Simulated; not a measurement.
**Molecular dynamics of Al4Tl4F15, charge +1**

input.yaml

```yaml
accuracy: low
crystal:
  lattice:
    - [7.37664, 0.0, 0.0]
    - [0.0, 7.37664, 0.0]
    - [0.0, 0.0, 6.49332]
  atoms:
    - { symbol: Al, position: [0.24834537, 0.26023365, 0.53292782] }
    - { symbol: Tl, position: [-0.00144719, 0.02651993, 0.07440135] }
    - { symbol: F, position: [0.26697662, 0.029456, 0.43584098] }
    - { symbol: F, position: [-0.00092188, 0.27666855, 0.4592537] }
    - { symbol: F, position: [0.18800291, 0.21645738, 0.78883902] }
    - { symbol: Al, position: [0.2973899, 0.74884587, 0.45327786] }
    - { symbol: Tl, position: [0.01495713, 0.54261248, -0.1067155] }
    - { symbol: F, position: [0.25196635, 0.4922992, 0.4815414] }
    - { symbol: F, position: [0.04716061, 0.76595686, 0.45319934] }
    - { symbol: F, position: [0.31935289, 0.71096572, 0.17530267] }
    - { symbol: F, position: [0.30117175, 0.76507748, 0.73278322] }
    - { symbol: Al, position: [0.73702967, 0.26700674, 0.49924945] }
    - { symbol: Tl, position: [0.53022094, -0.0137872, -0.02758689] }
    - { symbol: F, position: [0.76097074, 0.02596014, 0.43662502] }
    - { symbol: F, position: [0.49891455, 0.26701288, 0.53021749] }
    - { symbol: F, position: [0.7383022, 0.27011385, 0.21827756] }
    - { symbol: F, position: [0.7589737, 0.22424451, 0.76507591] }
    - { symbol: Al, position: [0.78615375, 0.77721682, 0.4648204] }
    - { symbol: Tl, position: [0.50343597, 0.45076398, -0.01981273] }
    - { symbol: F, position: [0.77225287, 0.52981392, 0.54318475] }
    - { symbol: F, position: [0.53100853, 0.79330115, 0.47459333] }
    - { symbol: F, position: [0.76995424, 0.72929737, 0.20345684] }
    - { symbol: F, position: [0.80127167, 0.79780165, 0.73325172] }
total_charge: 1
basis:
  ecutwfc: 420.0
kpoints:
  mp_grid: { grid: [1, 1, 2] }
hamiltonian:
  xc: pbe
scf:
  occupations: { method: fermi_dirac, width: 0.05 }
  lower_state_search: "off"
md:
  timestep: 2
  n_steps: 360
  ensemble: nve
  temperature: 800.0
  initial_velocities: maxwell_boltzmann
  seed: 69701
```

Run as:

```bash
$ dft run input.yaml --threads 1 --pin off --max-ram 3072MiB --backend cpu --events-out ev --progress --plain --runs-dir out
```

It goes on from the last frame of an earlier run, with new velocities.

Output, in part (step lines):

```
md step     0: t =     0.00 fs  T =   800.0 K  F+E_penalty+E_count = -60081.49909011 eV  E_kin = 2.274976 eV  conserved = -60079.22411413 eV  (11 SCF iters)
md step     1: t =     2.00 fs  T =   800.5 K  F+E_penalty+E_count = -60081.50032070 eV  E_kin = 2.276417 eV  conserved = -60079.22390345 eV  (8 SCF iters)
md step     2: t =     4.00 fs  T =   786.2 K  F+E_penalty+E_count = -60081.45895809 eV  E_kin = 2.235848 eV  conserved = -60079.22310987 eV  (8 SCF iters)
md step     3: t =     6.00 fs  T =   761.8 K  F+E_penalty+E_count = -60081.38805127 eV  E_kin = 2.166226 eV  conserved = -60079.22182532 eV  (8 SCF iters)
md step     4: t =     8.00 fs  T =   734.0 K  F+E_penalty+E_count = -60081.30788953 eV  E_kin = 2.087362 eV  conserved = -60079.22052794 eV  (8 SCF iters)
md step     5: t =    10.00 fs  T =   709.9 K  F+E_penalty+E_count = -60081.23855037 eV  E_kin = 2.018701 eV  conserved = -60079.21984973 eV  (5 SCF iters)
md step     6: t =    12.00 fs  T =   693.0 K  F+E_penalty+E_count = -60081.19070582 eV  E_kin = 1.970692 eV  conserved = -60079.22001353 eV  (4 SCF iters)
md step     7: t =    14.00 fs  T =   682.8 K  F+E_penalty+E_count = -60081.16236986 eV  E_kin = 1.941753 eV  conserved = -60079.22061702 eV  (4 SCF iters)
[... lines left out ...]
md step   360: t =   720.00 fs  T =   640.1 K  F+E_penalty+E_count = -60081.04234516 eV  E_kin = 1.820152 eV  conserved = -60079.22219284 eV  (8 SCF iters)
```

The steps, from the saved trajectory:

```tsv
time (fs)	T (K)	potential energy less start (eV)	conserved less start (meV/atom)
0.0	800	0.000	0.00
24.0	653	0.421	0.12
48.0	554	0.702	0.16
72.0	746	0.155	0.09
96.0	513	0.821	0.24
120.0	655	0.418	0.26
144.0	730	0.200	0.11
168.0	611	0.541	0.18
192.0	736	0.183	0.08
216.0	747	0.152	0.07
240.0	697	0.298	0.18
264.0	602	0.568	0.18
288.0	630	0.485	0.12
312.0	621	0.510	0.10
336.0	683	0.339	0.21
360.0	565	0.668	0.06
384.0	875	-0.214	-0.02
408.0	613	0.533	0.06
432.0	597	0.580	0.13
456.0	793	0.019	-0.05
480.0	663	0.394	0.14
504.0	677	0.352	0.12
528.0	637	0.466	0.12
552.0	759	0.117	0.06
576.0	759	0.118	0.04
600.0	697	0.294	0.07
624.0	698	0.294	0.22
648.0	687	0.325	0.10
672.0	661	0.395	-0.02
696.0	628	0.492	0.10
720.0	640	0.457	0.08
```

The run went to its last step. The conserved energy stayed within 0.31 meV per atom of its start (net change 0.084 meV per atom), so the integration is sound. A run of 0.72 ps of so small a system gives no equilibrium averages. Limits of this set-up: coarse k mesh, low accuracy level, charged cell in a uniform background, uncorrected.

Mean squared displacements from the first frame to the last, about the centre of mass: Al 0.12 Å², Tl 0.51 Å², F 0.36 Å².

Last frame:

```xyz
23
Lattice="7.3766 0.0000 0.0000 0.0000 7.3766 0.0000 0.0000 0.0000 6.4933" Properties=species:S:1:pos:R:3
Al 2.078 2.094 3.308
Tl -0.305 -0.085 -0.234
F 1.981 0.443 2.641
F 0.246 1.892 3.162
F 1.846 2.202 5.026
Al 2.204 5.864 2.909
Tl -0.073 3.956 0.296
F 2.120 3.792 2.900
F 0.236 5.713 2.540
F 2.434 5.698 1.208
F 1.756 5.989 4.652
Al 5.847 1.839 3.146
Tl 3.887 -0.275 -0.477
F 5.883 -0.030 3.334
F 3.945 2.061 2.936
F 5.890 1.538 1.317
F 6.053 2.210 4.838
Al 5.915 5.572 3.112
Tl 3.945 3.695 0.071
F 5.801 3.657 2.628
F 3.908 5.713 3.428
F 5.365 5.948 1.367
F 6.006 5.125 4.671
```

Time of the run: 18 min on 1 thread of Intel(R) Xeon(R) Platinum 8259CL CPU @ 2.50GHz (Skylake/Cascade Lake) (shared host), peak memory 0.73 GiB.
